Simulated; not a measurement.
# Ge(111) (Fd-3m bulk, slab 8 Å thick) with one Ge vacancy in a 2 × 2 cell: what a tunnelling microscope would see

Aim: relax Ge(111) (Fd-3m bulk, slab 8 Å thick) with one Ge vacancy in a 2 × 2 cell, then simulate its STM images at several biases.

Computed with an electronic-structure code (DFT PBE, scalar-relativistic, plane waves, PAW, unless a step's input says otherwise).

### 1 The starting structure

It takes space group P3m1 (No. 156, trigonal). The conventional cell has a = 8.001 Å, b = 8.001 Å, c = 24.349 Å, α = 90.00°, β = 90.00°, γ = 120.00°. Around Ge (site symmetry 3m) lie 3 Ge at 2.45 Å. Ge (site symmetry m) is surrounded by 3 Ge at 2.45 Å. Ge (site symmetry m) is surrounded by 4 Ge at 2.45 Å. Around Ge (site symmetry 3m) lie 4 Ge at 2.45 Å. Only part of the 11 independent sites is listed.

As a file:

```cif
data_structure
_symmetry_space_group_name_H-M 'P 1'
_symmetry_Int_Tables_number 1
_cell_length_a 8.0010
_cell_length_b 8.0010
_cell_length_c 24.3494
_cell_angle_alpha 90.000
_cell_angle_beta 90.000
_cell_angle_gamma 120.000
_cell_volume 1349.91
loop_
_atom_site_label
_atom_site_type_symbol
_atom_site_fract_x
_atom_site_fract_y
_atom_site_fract_z
_atom_site_occupancy
Ge1 Ge 0.16667 0.33333 0.34909 1
Ge2 Ge 0.16667 0.83333 0.34909 1
Ge3 Ge 0.66667 0.33333 0.34909 1
Ge4 Ge 0.66667 0.83333 0.34909 1
Ge5 Ge 0.00000 0.00000 0.38262 1
Ge6 Ge 0.00000 0.50000 0.38262 1
Ge7 Ge 0.50000 0.00000 0.38262 1
Ge8 Ge 0.50000 0.50000 0.38262 1
Ge9 Ge 0.00000 0.00000 0.48323 1
Ge10 Ge 0.00000 0.50000 0.48323 1
Ge11 Ge 0.50000 0.00000 0.48323 1
Ge12 Ge 0.50000 0.50000 0.48323 1
Ge13 Ge 0.33333 0.16667 0.51677 1
Ge14 Ge 0.33333 0.66667 0.51677 1
Ge15 Ge 0.83333 0.16667 0.51677 1
Ge16 Ge 0.83333 0.66667 0.51677 1
Ge17 Ge 0.33333 0.16667 0.61738 1
Ge18 Ge 0.33333 0.66667 0.61738 1
Ge19 Ge 0.83333 0.16667 0.61738 1
Ge20 Ge 0.83333 0.66667 0.61738 1
Ge21 Ge 0.16667 0.83333 0.65091 1
Ge22 Ge 0.66667 0.33333 0.65091 1
Ge23 Ge 0.66667 0.83333 0.65091 1
```

Slab cut from the bulk at the bulk's listed lattice constants, lower half held.

### 2 Relaxing the atoms

input.yaml reads:

```yaml
crystal:
  lattice:
    - [8.0009698, 0.0, 0.0]
    - [-4.0004849, 6.9290431, 0.0]
    - [0.0, 0.0, 24.3493599759]
  atoms:
    - { symbol: Ge, position: [0.166666665, 0.333333335, 0.3490851508] }
    - { symbol: Ge, position: [0.166666665, 0.833333335, 0.3490851508] }
    - { symbol: Ge, position: [0.666666665, 0.333333335, 0.3490851508] }
    - { symbol: Ge, position: [0.666666665, 0.833333335, 0.3490851508] }
    - { symbol: Ge, position: [0.0, 0.0, 0.3826217782] }
    - { symbol: Ge, position: [0.0, 0.5, 0.3826217782] }
    - { symbol: Ge, position: [0.5, 0.0, 0.3826217782] }
    - { symbol: Ge, position: [0.5, 0.5, 0.3826217782] }
    - { symbol: Ge, position: [0.0, 0.0, 0.4832316811] }
    - { symbol: Ge, position: [0.0, 0.5, 0.4832316811] }
    - { symbol: Ge, position: [0.5, 0.0, 0.4832316811] }
    - { symbol: Ge, position: [0.5, 0.5, 0.4832316811] }
    - { symbol: Ge, position: [0.333333335, 0.166666665, 0.5167683189] }
    - { symbol: Ge, position: [0.333333335, 0.666666665, 0.5167683189] }
    - { symbol: Ge, position: [0.833333335, 0.166666665, 0.5167683189] }
    - { symbol: Ge, position: [0.833333335, 0.666666665, 0.5167683189] }
    - { symbol: Ge, position: [0.333333335, 0.166666665, 0.6173782218] }
    - { symbol: Ge, position: [0.333333335, 0.666666665, 0.6173782218] }
    - { symbol: Ge, position: [0.833333335, 0.166666665, 0.6173782218] }
    - { symbol: Ge, position: [0.833333335, 0.666666665, 0.6173782218] }
    - { symbol: Ge, position: [0.166666665, 0.833333335, 0.6509148492] }
    - { symbol: Ge, position: [0.666666665, 0.333333335, 0.6509148492] }
    - { symbol: Ge, position: [0.666666665, 0.833333335, 0.6509148492] }
basis:
  ecutwfc: 420.0
  fft_grid_basis: typed
kpoints:
  mp_grid: { grid: [6, 6, 1] }
hamiltonian:
  xc: pbe
  pseudopotentials: { kind: paw }
scf:
  occupations: { method: gaussian, width: 0.1 }
output:
  forces: true
  eigenvalues: true
efield:
  axis: 3
  dipole_correction: true
  ramp_width: 0.04
relax:
  adjacent_minimum: "off"
  f_tol: 0.04
  max_steps: 40
  constraints: [{ sites: [0, 1, 2, 3, 4, 5, 6, 7, 8, 9, 10, 11] }]
```

On the command line:

```
$ dft run input.yaml --threads 4 --pin off --max-ram 8847MiB --backend cpu --events-out ev --progress --plain --runs-dir out
```

The program printed:

```text
Warning: RAYON_NUM_THREADS=4 ignored (pool sized by the plan → 4); use --threads N
Engine: dft, x86_64-unknown-linux-gnu
Pseudopotentials: kind: paw
Pseudopotential: Ge, paw, valence charge 14, recommended cutoff 420 eV (normal), Ge.paw
Functional definition: PBE
  parameter kappa = 0.804
  parameter beta = 0.06672455060314922
  exchange = pbe_x(kappa = kappa, mu = beta*pi^2/3)
  correlation = pbe_c(beta = beta)
Crystal: 23 atoms, lattice volume = 1349.906 Å³
Basis set: ecut = 420 eV, 26439 PW (Γ), exchange–correlation on 108×108×360 points (8 copies of the dense FFT grid, shifted against one another)
Bands: 194, of which v1, the nominal top of the filled ones, is band 161 counted from 1 (160 counted from 0)
Symmetry: 6 space group operations
Space group: P3m1 (ITA 156), of the structure as read, at distance tolerance 1.1e-4 Å
k-points: 7 of 36 (time reversal used)
Non-local potential: Ge, projectors of the file, l = 0: 2, l = 1: 2, l = 2: 3, l = 3: 1
PAW form: soft (Blöchl's): semilocal exchange-correlation on the pseudo side does not see the compensation charge
PAW one-centre angular grid: Ge, 590 points (default); XC on 64 Gauss nodes
Initial density: superposition of atomic densities (neutral atoms: chi_scale 0, normalization atom), corrected by the library's trained network
Initial wavefunctions: pseudopotential atomic-orbital guess
Functional: x = pbe(κ = 0.804, μ = 0.2195149727645171), c = pbe(β = 0.06672455060314922)
SCF iter   1: F=—  HF=-98776.507102 eV  |F-HF|=—  |Δ(HF+E_count)|=         —  Δρ=2.48e-3  dr2=6.22e-1  ethr=1.77e-3  p=0.017 e·Å  D=2.22e-3 V/Å  ΔV_dip=-0.05 eV  dr2_dipole=2.64e-1  V_vac-E_F(+/−)=4.60/4.66 eV  ⟨swp⟩=5.4  Hψ=4781  notcnv=0  defer=63
efield: sawtooth ramp at fractional position 0.9800 (placed from the atoms, in the widest stretch of the axis that holds none; the zero of the levels goes with the place), width 0.0400; the density the first Hamiltonian is built on has a dipole p = 0.017 e·Å; the dipole correction subtracts the counter field D = 2.22e-3 V/Å, which shifts the + side's vacuum level by -0.05 eV against the − side's; the planar-averaged density in the ramp window peaks in size at 3.2e-5 e/Å³
preconditioner: auto → LDOS  [metal: Δε(μ)=0.038 eV  Ē_g=21.996 eV  σ=0.100 eV  W_gap=0.21  n_scr=226 (ndim 8)  ℏωp=18.1 eV  f_vac=0.573  D(μ)=12.24/eV (n_scr^D=50)  β→1.0]
SCF iter   2: F=—  HF=-98776.473850 eV  |F-HF|=—  |Δ(HF+E_count)|=   3.33e-2  Δρ=1.43e-3  dr2=1.92e-1  ethr=1.93e-4  p=-0.029 e·Å  D=-3.89e-3 V/Å  ΔV_dip=0.09 eV  dr2_dipole=8.31e-2  V_vac-E_F(+/−)=4.71/4.61 eV  ⟨swp⟩=2.0  Hψ=1857  notcnv=0  defer=162
SCF iter   3: F=—  HF=-98776.459607 eV  |F-HF|=—  |Δ(HF+E_count)|=   1.42e-2  Δρ=2.58e-4  dr2=3.05e-3  ethr=5.95e-5  p=-0.011 e·Å  D=-1.52e-3 V/Å  ΔV_dip=0.04 eV  dr2_dipole=8.20e-4  V_vac-E_F(+/−)=4.68/4.65 eV  ⟨swp⟩=2.0  Hψ=1432  notcnv=0  defer=162
SCF iter   4: F=—  HF=-98776.459188 eV  |F-HF|=—  |Δ(HF+E_count)|=   4.19e-4  Δρ=1.01e-4  dr2=3.65e-4  ethr=9.48e-7  p=-0.013 e·Å  D=-1.72e-3 V/Å  ΔV_dip=0.04 eV  dr2_dipole=4.48e-5  V_vac-E_F(+/−)=4.69/4.65 eV  ⟨swp⟩=2.0  Hψ=1716  notcnv=0  defer=154
SCF iter   5: F=—  HF=-98776.459149 eV  |F-HF|=—  |Δ(HF+E_count)|=   3.94e-5  Δρ=4.41e-5  dr2=5.42e-5  ethr=1.13e-7  p=-0.013 e·Å  D=-1.74e-3 V/Å  ΔV_dip=0.04 eV  dr2_dipole=1.57e-6  V_vac-E_F(+/−)=4.69/4.65 eV  ⟨swp⟩=2.1  Hψ=2113  notcnv=0  defer=101
SCF iter   6: F=-98776.459131 eV  HF=-98776.459158 eV  |F-HF|=2.68e-5  |Δ(HF+E_count)|=   9.18e-6  Δρ=1.94e-5  dr2=2.38e-5  ethr=1.24e-8  p=-0.013 e·Å  D=-1.74e-3 V/Å  ΔV_dip=0.04 eV  dr2_dipole=6.51e-6  V_vac-E_F(+/−)=4.69/4.65 eV  ⟨swp⟩=13.0  Hψ=6044  notcnv=0
SCF 1 converged in 6 iterations: F = -98776.459131 eV  dr2 = 2.38e-5
relax step   1: F+E_penalty+E_count = -98776.45913101 eV  Δ(F+E_penalty+E_count) = +0.000e0 eV  max|allowed force component| = 4.352e-1 eV/Å  Δτ_max = 0.0000 Å  (6 SCF iters, dr2 threshold 4.00e-5 eV, accepted)
[... from here on, the SCF cycles and remarks between the steps are left out ...]
relax step   2: F+E_penalty+E_count = -98776.61743682 eV  Δ(F+E_penalty+E_count) = -1.583e-1 eV  max|allowed force component| = 1.683e-1 eV/Å  Δτ_max = 0.1949 Å  (6 SCF iters, dr2 threshold 1.18e-5 eV, accepted)
relax step   3: F+E_penalty+E_count = -98776.72042036 eV  Δ(F+E_penalty+E_count) = -1.030e-1 eV  max|allowed force component| = 4.682e-1 eV/Å  Δτ_max = 0.1081 Å  (7 SCF iters, dr2 threshold 1.77e-6 eV, accepted)
relax step   4: F+E_penalty+E_count = -98777.09439707 eV  Δ(F+E_penalty+E_count) = -3.740e-1 eV  max|allowed force component| = 5.433e-1 eV/Å  Δτ_max = 0.1946 Å  (5 SCF iters, dr2 threshold 3.28e-5 eV, accepted)
relax step   5: F+E_penalty+E_count = -98777.30744069 eV  Δ(F+E_penalty+E_count) = -2.130e-1 eV  max|allowed force component| = 2.223e-1 eV/Å  Δτ_max = 0.1949 Å  (6 SCF iters, dr2 threshold 1.00e-4 eV, accepted)
relax step   6: F+E_penalty+E_count = -98777.29646790 eV  Δ(F+E_penalty+E_count) = +1.097e-2 eV  max|allowed force component| = 1.947e-1 eV/Å  Δτ_max = 0.2000 Å  (8 SCF iters, dr2 threshold 8.28e-6 eV, rejected (line search))
relax step   7: F+E_penalty+E_count = -98777.33254089 eV  Δ(F+E_penalty+E_count) = -2.510e-2 eV  max|allowed force component| = 5.121e-2 eV/Å  Δτ_max = 0.0866 Å  (8 SCF iters, accepted)
relax step   8: F+E_penalty+E_count = -98777.33294509 eV  Δ(F+E_penalty+E_count) = -4.042e-4 eV  max|allowed force component| = 1.074e-2 eV/Å  Δτ_max = 0.0054 Å  (5 SCF iters, accepted)
SCF converged after 5 iterations
Free energy (F): -98777.332945 eV
Harris-Foulkes:  -98777.332945 eV  (|F-HF|=1.02e-8)
Internal energy: -98777.260014 eV  (E = F + TS)
E sigma→0 (E₀):  -98777.296480 eV
Entropy (-TS):   -0.072931 eV (-3.171 meV/atom)
Fermi energy:    0.230407 eV
Dipole field:    D = -0.010442 V/Å  (p = -0.077901 e·Å, saw-weighted, corrected)
Work function:   Φ+ = 4.8493 eV   Φ− = 4.5951 eV
Levels:          The Fermi level and band energies are counted from a zero that moves with the ramp; work functions are not
--- Per-component energies (eV) ---
  E_band       = -5945.372535
  E_kinetic    = 2546.152831
  E_local      = -311891.909076  (includes V_loc(G=0)·N_el)
  E_nonlocal   = 9600.569249
  E_hartree    = 151209.711696
  E_xc         = -1729.760565
  E_vxc        = -1473.041811  (∫ρ·V_xc dr)
  E_paw        = -46428.903520  (= ΣΔE_a)
  E_vpaw       = -7146.313178  (= ΣTr[D̂ρ^β])
  E_aug_tail   = 0.007005  (compensation charges beyond the density's cutoff)
  E_efield     = 0.000407  (sawtooth field / dipole correction)
  E_vefield    = -0.270123  (∫n·V_field dr)
  E_ewald      = 97916.871960
  E_smearing   = -0.072931  (= −TS)
  E_closure    = -0.000000  (closes the sum)
  Σ components = -98777.332945   (vs F -98777.332945, Δ=0.00e0)
--- Forces (eV/Å), atoms counted from 1 ---
  atom   1  Ge     0.00000000     0.00000000     0.04045096
  atom   2  Ge     0.03704713     0.02138917    -0.08293998
  atom   3  Ge    -0.00000000    -0.04277834    -0.08293998
  atom   4  Ge    -0.03704713     0.02138917    -0.08293998
  atom   5  Ge    -0.00000000    -0.05312183    -0.56782655
  atom   6  Ge    -0.04600486     0.02656092    -0.56782655
  atom   7  Ge    -0.00000000    -0.00000000    -0.75799597
  atom   8  Ge     0.04600486     0.02656092    -0.56782655
  atom   9  Ge     0.00000000     0.09096593     0.68198308
  atom  10  Ge     0.07877881    -0.04548297     0.68198308
  atom  11  Ge     0.00000000     0.00000000     0.62860998
  atom  12  Ge    -0.07877881    -0.04548297     0.68198308
  atom  13  Ge    -0.00023078     0.00013324     0.00294783
  atom  14  Ge    -0.00000000    -0.00026648     0.00294783
  atom  15  Ge     0.00023078     0.00013324     0.00294783
  atom  16  Ge     0.00000000    -0.00000000    -0.01073981
  atom  17  Ge     0.00017858    -0.00010310     0.00003595
  atom  18  Ge    -0.00000000     0.00020621     0.00003595
  atom  19  Ge    -0.00017858    -0.00010310     0.00003595
  atom  20  Ge    -0.00000000     0.00000000     0.00657118
  atom  21  Ge     0.00572736     0.00330669    -0.00315647
  atom  22  Ge    -0.00000000    -0.00661338    -0.00315647
  atom  23  Ge    -0.00572736     0.00330669    -0.00315647
  max |Σ_I F_I| component: 2.79e-5 eV/Å
--- Band table (eV; the first three rows and the last of 7) ---
  k-point 0: bands = ["-24.3256", "-24.3256", "-24.3048", "-24.3040", "-24.3040", "-24.2894", "-24.2846", "-24.2741", "-24.2741", "-24.2311", "-24.2311", "-24.2241", "-24.2210", "-24.2210", "-24.2088", "-24.2037", "-24.1915", "-24.1915", "-24.1488", "-24.1396", "-24.1396", "-24.1290", "-24.1271", "-24.1263", "-24.1263", "-24.1164", "-24.1164", "-24.1097", "-24.1097", "-24.0988", "-24.0988", "-24.0983", "-24.0877", "-24.0842", "-24.0842", "-24.0712", "-24.0712", "-24.0594", "-24.0594", "-24.0540", "-24.0489", "-24.0476", "-24.0476", "-24.0346", "-24.0343", "-24.0334", "-24.0334", "-24.0230", "-24.0230", "-24.0161", "-24.0161", "-24.0133", "-24.0089", "-24.0068", "-24.0068", "-23.9997", "-23.9996", "-23.9996", "-23.9938", "-23.9938", "-23.9878", "-23.9797", "-23.9797", "-23.9679", "-23.9679", "-23.9641", "-23.9513", "-23.9513", "-23.9513", "-23.9396", "-23.9300", "-23.9300", "-23.9285", "-23.9228", "-23.9134", "-23.9134", "-23.9094", "-23.9094", "-23.8969", "-23.8969", "-23.8936", "-23.8838", "-23.8768", "-23.8768", "-23.8721", "-23.8721", "-23.8656", "-23.8568", "-23.8471", "-23.8471", "-23.8435", "-23.8435", "-23.8330", "-23.8330", "-23.8207", "-23.8126", "-23.8126", "-23.7770", "-23.7770", "-23.7764", "-23.6431", "-23.6399", "-23.6398", "-23.6398", "-23.6322", "-23.6298", "-23.6298", "-23.6203", "-23.6101", "-23.6101", "-23.6082", "-23.6082", "-23.5936", "-23.5768", "-23.5768", "-11.7484", "-10.9220", "-10.2566", "-9.8154", "-9.7479", "-9.7479", "-9.0800", "-9.0324", "-9.0324", "-8.3822", "-8.3822", "-8.0686", "-7.4303", "-7.4303", "-7.2043", "-6.8158", "-6.8126", "-6.8126", "-6.0704", "-5.8917", "-5.8917", "-4.1516", "-2.9972", "-2.6320", "-2.6320", "-2.5489", "-2.1957", "-2.1957", "-2.0250", "-2.0250", "-2.0076", "-1.6127", "-1.2640", "-1.2640", "-1.2005", "-0.9112", "-0.9112", "-0.8692", "-0.5895", "-0.5895", "-0.3742", "-0.3742", "-0.2378", "-0.0981", "0.3217", "0.3217", "0.3400", "0.3400", "0.9058", "1.2525", "1.5341", "1.6599", "1.7823", "1.7823", "1.9328", "2.0451", "2.1312", "2.1312", "2.2941", "2.3608", "2.3608", "2.8166", "2.8166", "3.2076", "3.2076", "3.6306", "3.9366", "3.9366", "4.2284", "4.2284", "4.2940", "4.4193", "4.4193", "4.5328", "5.0315", "5.2141", "5.3140", "5.3140", "5.3167"]
[... 3 lines left out ...]
--- Relaxed structure (8 steps of the walk, 7 accepted, 0 SCFs on fresh bases) ---
  F+E_penalty+E_count = -98777.33294509 eV   max|allowed force component| = 1.074e-2 eV/Å
  atoms:
    - { symbol: Ge, position: [0.16666666666666666, 0.3333333333333334, 0.3490851508] }
    - { symbol: Ge, position: [0.16666666666666663, 0.8333333333333335, 0.3490851508] }
    - { symbol: Ge, position: [0.6666666666666666, 0.3333333333333334, 0.3490851508] }
    - { symbol: Ge, position: [0.6666666666666666, 0.8333333333333335, 0.3490851508] }
    - { symbol: Ge, position: [-1.2295002792531253e-17, 4.263900022691783e-17, 0.38262177819999993] }
    - { symbol: Ge, position: [0.0, 0.5, 0.38262177819999993] }
    - { symbol: Ge, position: [0.5, 4.263900022691783e-17, 0.38262177819999993] }
    - { symbol: Ge, position: [0.5, 0.5, 0.38262177819999993] }
    - { symbol: Ge, position: [-1.2295002792531253e-17, 4.263900022691783e-17, 0.4832316811] }
    - { symbol: Ge, position: [0.0, 0.5, 0.4832316811] }
    - { symbol: Ge, position: [0.5, 4.263900022691783e-17, 0.4832316811] }
    - { symbol: Ge, position: [0.5, 0.5, 0.4832316811] }
    - { symbol: Ge, position: [0.33370001220193113, 0.16629998779806895, 0.5192211132350357] }
    - { symbol: Ge, position: [0.3337000122019312, 0.6674000244038624, 0.5192211132350357] }
    - { symbol: Ge, position: [0.8325999755961377, 0.16629998779806895, 0.5192211132350357] }
    - { symbol: Ge, position: [0.8333333333333333, 0.6666666666666669, 0.5168248846836646] }
    - { symbol: Ge, position: [0.3718856584732348, 0.1281143415267653, 0.621209890147164] }
    - { symbol: Ge, position: [0.37188565847323485, 0.7437713169464697, 0.621209890147164] }
    - { symbol: Ge, position: [0.7562286830535306, 0.1281143415267653, 0.621209890147164] }
    - { symbol: Ge, position: [0.8333333333333333, 0.6666666666666669, 0.619707330024625] }
    - { symbol: Ge, position: [0.1493724987468073, 0.824686249373404, 0.6687695111478087] }
    - { symbol: Ge, position: [0.6753137506265963, 0.35062750125319286, 0.6687695111478087] }
    - { symbol: Ge, position: [0.6753137506265965, 0.824686249373404, 0.6687695111478087] }
```

Run time: 2.1 min. Hardware: 4 threads of AMD EPYC 9R45 (Zen 5), shared host; peak memory 5 GiB.

Relaxation path:

```
step  E - E(step 1) (eV/cell)  largest force component (eV/Å)
   1                   0.0000                          0.4352
   2                  -0.1583                          0.1683
   3                  -0.2613                          0.4682
   4                  -0.6353                          0.5433
   5                  -0.8483                          0.2223
   6                  -0.8373                          0.1947
   7                  -0.8734                          0.0512
   8                  -0.8738                          0.0107
```

Step 1 is the start. Step 6 was tried and not accepted.

The cell repeats along c, and a dipole correction in the vacuum removes the field between the copies.

Atoms 1, 2, 3, 4, 5, 6, 7, 8, 9, 10, 11, 12 (counted from 1; the input counts from 0) are held at their places.

From the log: work function 4.85 eV (top face), 4.60 eV (bottom face); dipole along +c -0.078 e·Å per cell.

(Part 1 of 2 ends here.)
